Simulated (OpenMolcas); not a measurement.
# Tc³⁺ among point charges: CASSCF and CASPT2 levels and susceptibility, part 2 of 2

How does a field of 6 point charges split the states of Tc³⁺, and what χT follows?

OpenMolcas 26.06; ANO-RCC-VDZP, DKH2, active space 4 electrons in 5 orbitals (4d), orbitals: per spin and parity. Surroundings: 6 point charges of -1 e arranged as an octahedron (Oh), 1.9 Å from the ion.

**7. CASPT2: IPEA 0.25, imaginary shift 0.1 (closed shells correlated: 4s 4p)**

The input, a.inp:

```
>>> COPY JOB001 $Project.JobIph
&CASPT2
Multistate=5 1 2 3 4 5
NoMult
Frozen=8 6
IPEA=0.25
Imaginary=0.1
MaxIter=60
WThr=0.0 0.3 0.05
PrWF=0.5
NoMix
>>> COPY JOB002 $Project.JobIph
&CASPT2
Multistate=45 1 2 3 4 5 6 7 8 9 10 11 12 13 14 15 16 17 18 19 20 21 22
23 24 25 26 27 28 29 30 31 32 33 34 35 36 37 38 39 40 41 42 43 44 45
NoMult
Frozen=8 6
IPEA=0.25
Imaginary=0.1
MaxIter=60
WThr=0.0 0.3 0.05
PrWF=0.5
NoMix
>>> COPY JOB003 $Project.JobIph
&CASPT2
Multistate=50 1 2 3 4 5 6 7 8 9 10 11 12 13 14 15 16 17 18 19 20 21 22
23 24 25 26 27 28 29 30 31 32 33 34 35 36 37 38 39 40 41 42 43 44 45 46
47 48 49 50
NoMult
Frozen=8 6
IPEA=0.25
Imaginary=0.1
MaxIter=60
WThr=0.0 0.3 0.05
PrWF=0.5
NoMix
```

Log:

```text
Orbital specifications:
      -----------------------

      Symmetry species                           1   2
                                                ag  au
      Frozen orbitals                            8   6
      Inactive orbitals                          1   3
      Active orbitals                            5   0
      Secondary orbitals                         7  13
      Deleted orbitals                           0   0
      Number of basis functions                 21  22
Type of calculation                        SS-CASPT2
      Fock operator                              state-specific
      IPEA shift                                 0.25
      Real shift                                 0.00
      Imaginary shift                            0.10
      The input orbitals will be transformed to quasi-canonical
Reference energy:       -4285.7316641392
      E2 (Non-variational):      -0.2149913382
      Shift correction:          -0.0001251955
      E2 (Variational):          -0.2151165337
      Total energy:           -4285.9467806730
      Residual norm:              0.0000001564
      Reference weight:           0.95282
      Contributions to the CASPT2 correlation energy
      Active & Virtual Only:         -0.0310186262
      One Inactive Excited:          -0.1050609355
      Two Inactive Excited:          -0.0789117766
Reference energy:       -4285.7316641392
      E2 (Non-variational):      -0.2149846930
      Shift correction:          -0.0001251809
      E2 (Variational):          -0.2151098739
      Total energy:           -4285.9467740131
      Residual norm:              0.0000001506
      Reference weight:           0.95282
      Contributions to the CASPT2 correlation energy
      Active & Virtual Only:         -0.0310186293
      One Inactive Excited:          -0.1050541601
      Two Inactive Excited:          -0.0789119036
::    CASPT2 Root  1     Total energy:  -4285.94678067
::    CASPT2 Root  2     Total energy:  -4285.94677401
::    CASPT2 Root  3     Total energy:  -4285.91268535
::    CASPT2 Root  4     Total energy:  -4285.91268535
::    CASPT2 Root  5     Total energy:  -4285.91268692
Orbital specifications:
      -----------------------

      Symmetry species                           1   2
                                                ag  au
      Frozen orbitals                            8   6
      Inactive orbitals                          1   3
      Active orbitals                            5   0
      Secondary orbitals                         7  13
      Deleted orbitals                           0   0
      Number of basis functions                 21  22
Type of calculation                        SS-CASPT2
      Fock operator                              state-specific
      IPEA shift                                 0.25
      Real shift                                 0.00
      Imaginary shift                            0.10
      The input orbitals will be transformed to quasi-canonical
Reference energy:       -4285.6758335064
      E2 (Non-variational):      -0.2190565734
      Shift correction:          -0.0001380180
      E2 (Variational):          -0.2191945914
      Total energy:           -4285.8950280978
      Residual norm:              0.0000000311
      Reference weight:           0.95156
      Contributions to the CASPT2 correlation energy
      Active & Virtual Only:         -0.0332434231
      One Inactive Excited:          -0.1058225468
      Two Inactive Excited:          -0.0799906035
Reference energy:       -4285.6758335064
      E2 (Non-variational):      -0.2190301918
      Shift correction:          -0.0001379572
      E2 (Variational):          -0.2191681489
      Total energy:           -4285.8950016553
      Residual norm:              0.0000000310
      Reference weight:           0.95157
      Contributions to the CASPT2 correlation energy
      Active & Virtual Only:         -0.0332398043
      One Inactive Excited:          -0.1058005731
      Two Inactive Excited:          -0.0799898144
::    CASPT2 Root  1     Total energy:  -4285.89502810
::    CASPT2 Root  2     Total energy:  -4285.89500166
::    CASPT2 Root  3     Total energy:  -4285.89500620
::    CASPT2 Root  4     Total energy:  -4285.87045142
::    CASPT2 Root  5     Total energy:  -4285.87061715
::    CASPT2 Root  6     Total energy:  -4285.87160478
::    CASPT2 Root  7     Total energy:  -4285.87170874
::    CASPT2 Root  8     Total energy:  -4285.87186262
::    CASPT2 Root  9     Total energy:  -4285.86854920
::    CASPT2 Root 10     Total energy:  -4285.86857352
::    CASPT2 Root 11     Total energy:  -4285.86850309
::    CASPT2 Root 12     Total energy:  -4285.86293557
::    CASPT2 Root 13     Total energy:  -4285.86044602
::    CASPT2 Root 14     Total energy:  -4285.84851721
::    CASPT2 Root 15     Total energy:  -4285.84829206
::    CASPT2 Root 16     Total energy:  -4285.83957078
::    CASPT2 Root 17     Total energy:  -4285.83958404
::    CASPT2 Root 18     Total energy:  -4285.83949638
::    CASPT2 Root 19     Total energy:  -4285.83509526
::    CASPT2 Root 20     Total energy:  -4285.83501095
::    CASPT2 Root 21     Total energy:  -4285.83500930
::    CASPT2 Root 22     Total energy:  -4285.83080988
::    CASPT2 Root 23     Total energy:  -4285.83088541
::    CASPT2 Root 24     Total energy:  -4285.83058169
::    CASPT2 Root 25     Total energy:  -4285.81543555
::    CASPT2 Root 26     Total energy:  -4285.81543321
::    CASPT2 Root 27     Total energy:  -4285.81539947
::    CASPT2 Root 28     Total energy:  -4285.81930311
::    CASPT2 Root 29     Total energy:  -4285.81916684
::    CASPT2 Root 30     Total energy:  -4285.80578914
Orbital specifications:
      -----------------------

      Symmetry species                           1   2
                                                ag  au
      Frozen orbitals                            8   6
      Inactive orbitals                          1   3
      Active orbitals                            5   0
      Secondary orbitals                         7  13
      Deleted orbitals                           0   0
      Number of basis functions                 21  22
Type of calculation                        SS-CASPT2
      Fock operator                              state-specific
      IPEA shift                                 0.25
      Real shift                                 0.00
      Imaginary shift                            0.10
      The input orbitals will be transformed to quasi-canonical
Reference energy:       -4285.6355013453
      E2 (Non-variational):      -0.2233681445
      Shift correction:          -0.0001423524
      E2 (Variational):          -0.2235104968
      Total energy:           -4285.8590118421
      Residual norm:              0.0000007881
      Reference weight:           0.95019
      Contributions to the CASPT2 correlation energy
      Active & Virtual Only:         -0.0337626363
      One Inactive Excited:          -0.1095379664
      Two Inactive Excited:          -0.0800675418
Reference energy:       -4285.6355013453
      E2 (Non-variational):      -0.2236961853
      Shift correction:          -0.0001434027
      E2 (Variational):          -0.2238395880
      Total energy:           -4285.8593409333
      Residual norm:              0.0000008065
      Reference weight:           0.95004
      Contributions to the CASPT2 correlation energy
      Active & Virtual Only:         -0.0338976896
      One Inactive Excited:          -0.1096765053
      Two Inactive Excited:          -0.0801219905
::    CASPT2 Root  1     Total energy:  -4285.85901184
::    CASPT2 Root  2     Total energy:  -4285.85934093
::    CASPT2 Root  3     Total energy:  -4285.85938694
::    CASPT2 Root  4     Total energy:  -4285.85476847
::    CASPT2 Root  5     Total energy:  -4285.85502810
::    CASPT2 Root  6     Total energy:  -4285.84405048
::    CASPT2 Root  7     Total energy:  -4285.83334690
::    CASPT2 Root  8     Total energy:  -4285.83469546
::    CASPT2 Root  9     Total energy:  -4285.83469346
::    CASPT2 Root 10     Total energy:  -4285.83515088
::    CASPT2 Root 11     Total energy:  -4285.82990267
::    CASPT2 Root 12     Total energy:  -4285.83033570
::    CASPT2 Root 13     Total energy:  -4285.82989605
::    CASPT2 Root 14     Total energy:  -4285.82088548
::    CASPT2 Root 15     Total energy:  -4285.82036271
::    CASPT2 Root 16     Total energy:  -4285.79976013
::    CASPT2 Root 17     Total energy:  -4285.80009268
::    CASPT2 Root 18     Total energy:  -4285.80014494
::    CASPT2 Root 19     Total energy:  -4285.79707125
::    CASPT2 Root 20     Total energy:  -4285.79735927
::    CASPT2 Root 21     Total energy:  -4285.79739466
::    CASPT2 Root 22     Total energy:  -4285.77997821
::    CASPT2 Root 23     Total energy:  -4285.77995888
::    CASPT2 Root 24     Total energy:  -4285.77992539
::    CASPT2 Root 25     Total energy:  -4285.78209443
::    CASPT2 Root 26     Total energy:  -4285.78155856
::    CASPT2 Root 27     Total energy:  -4285.78162855
::    CASPT2 Root 28     Total energy:  -4285.76992434
::    CASPT2 Root 29     Total energy:  -4285.76885758
::    CASPT2 Root 30     Total energy:  -4285.76886639
```

This run: 6.7 s of run time, 1 thread of Arm Neoverse V1, shared host.

SS-CASPT2: lowest energy less the reference's lowest, -0.2151 hartree; reference weights 0.936 to 0.953.

States without spin-orbit coupling:

```tsv
state	degeneracy	E (cm-1)	free-ion L (%)
5E	2	0	D (100)
5T2	3	7482	D (100)
3T1	3	11361	H (51)
3T1	3	16472	H (44)
3E	2	16733	H (93)
3T2	3	17171	F (50)
3A2	1	18401	F (100)
3A1	1	18948	G (100)
1T2	3	19211	G (50)
1E	2	20165	I (78)
3E	2	21590	G (73)
1A1	1	22546	G (42)
3T1	3	23534	H (66)
3T2	3	24524	H (48)
1T2	3	24566	I (60)
1A2	1	24895	I (97)
3T1	3	25463	G (40)
1T1	3	25620	I (50)
1E	2	27687	D (50)
3E	2	27992	D (75)
3T2	3	28768	D (88)
3T2	3	28829	G (71)
3T1	3	30909	F (37)
1T2	3	32214	I (88)
```

With spin-orbit coupling:

```tsv
E (cm-1)	Degeneracy	Label	2S+1
0	1	A1	5
140	3	T1	5
270	2	E	5
350	3	T2	5
440	1	A2	5
7400	3	T2	5
7420	3	T1	5
7450	1	A1	5
8080	3	T1	5
8100	2	E	5
8480	3	T2	5
10830	1	A1	3
11480	3	T1	3
11820	3	T2	3
11930	2	E	3
16020	1	A1	3
16410	3	T1	3
16650	3	T2	3
16910	2	E	3
17000	3	T1	3
17400	3	T2	3
17530	3	T1	3
17690	2	E	3
17890	3	T2	3
```

Powder χT (cm³ K/mol): 0.04 at 2 K, 0.11 at 5 K, 0.22 at 10 K, 0.43 at 20 K, 1.06 at 50 K, 1.74 at 100 K, 2.07 at 150 K, 2.24 at 200 K, 2.35 at 250 K, 2.42 at 300 K.

A ligand-field fit to the states below 45000 cm-1 gives 10Dq = 7719 cm-1, B = 681 cm-1 and C = 3209 cm-1 (C/B = 4.71), with a deviation of 443 cm-1.

**8. The methods side by side**

A. CASSCF
B. SS-CASPT2, IPEA 0.25, imaginary shift 0.1 (closed shells correlated: 4s 4p)

```tsv
method	ground state	first state of that spin (cm-1)	first gap with spin-orbit (cm-1)	χT at 300 K
A	5E	5T2 7222	133.8	2.42
B	5E	5T2 7482	140.9	2.42
```

**9. Results**

This closing draws on all 2 parts.

| quantity | value |
| --- | --- |
| method | SS-CASPT2, IPEA 0.25, imaginary shift 0.1 (closed shells correlated: 4s 4p) |
| spin-free ground state | 5E, 2-fold in its orbital part |
| first state of the same spin within the active space | 5T2 at 7480 cm⁻¹ |
| lowest level | 1-fold A1 |
| next level | 140.9 cm⁻¹ |
| χT at 300 K | 2.42 cm³ K/mol |
| effective moment at 300 K | 4.40 μB |

Cost by method:

```tsv
method	time of its own steps	time with the reference
A. CASSCF	23 s	23 s
B. SS-CASPT2, IPEA 0.25, imaginary shift 0.1, +4s 4p	6.7 s	29 s
```

Times are of one thread on a shared host.

The spin-free ground state (5E) comes to 100 % from free-ion D terms and keeps the highest spin of the shell. χT at 300 K is 2.42, against 3.01 cm³ K/mol for the spin alone, so spin-orbit coupling lowers it. An active space of the d shell alone favours high spin; real ions in strong fields can be low spin. A ligand-field fit to the states below 45000 cm-1 gives 10Dq = 7719 cm-1, B = 681 cm-1 and C = 3209 cm-1 (C/B = 4.71), with a deviation of 443 cm-1. CASPT2 does not keep the components of a term degenerate, and the means are used. An orbital doublet at a regular site is open to a Jahn-Teller distortion, which this geometry leaves out. The field of point charges can differ much from that of real complexes. With metal d orbitals alone active, the gaps between spin states are rough; where two lie within a few thousand cm-1, their order is open. This is an electrostatic model: the charges have no orbitals.
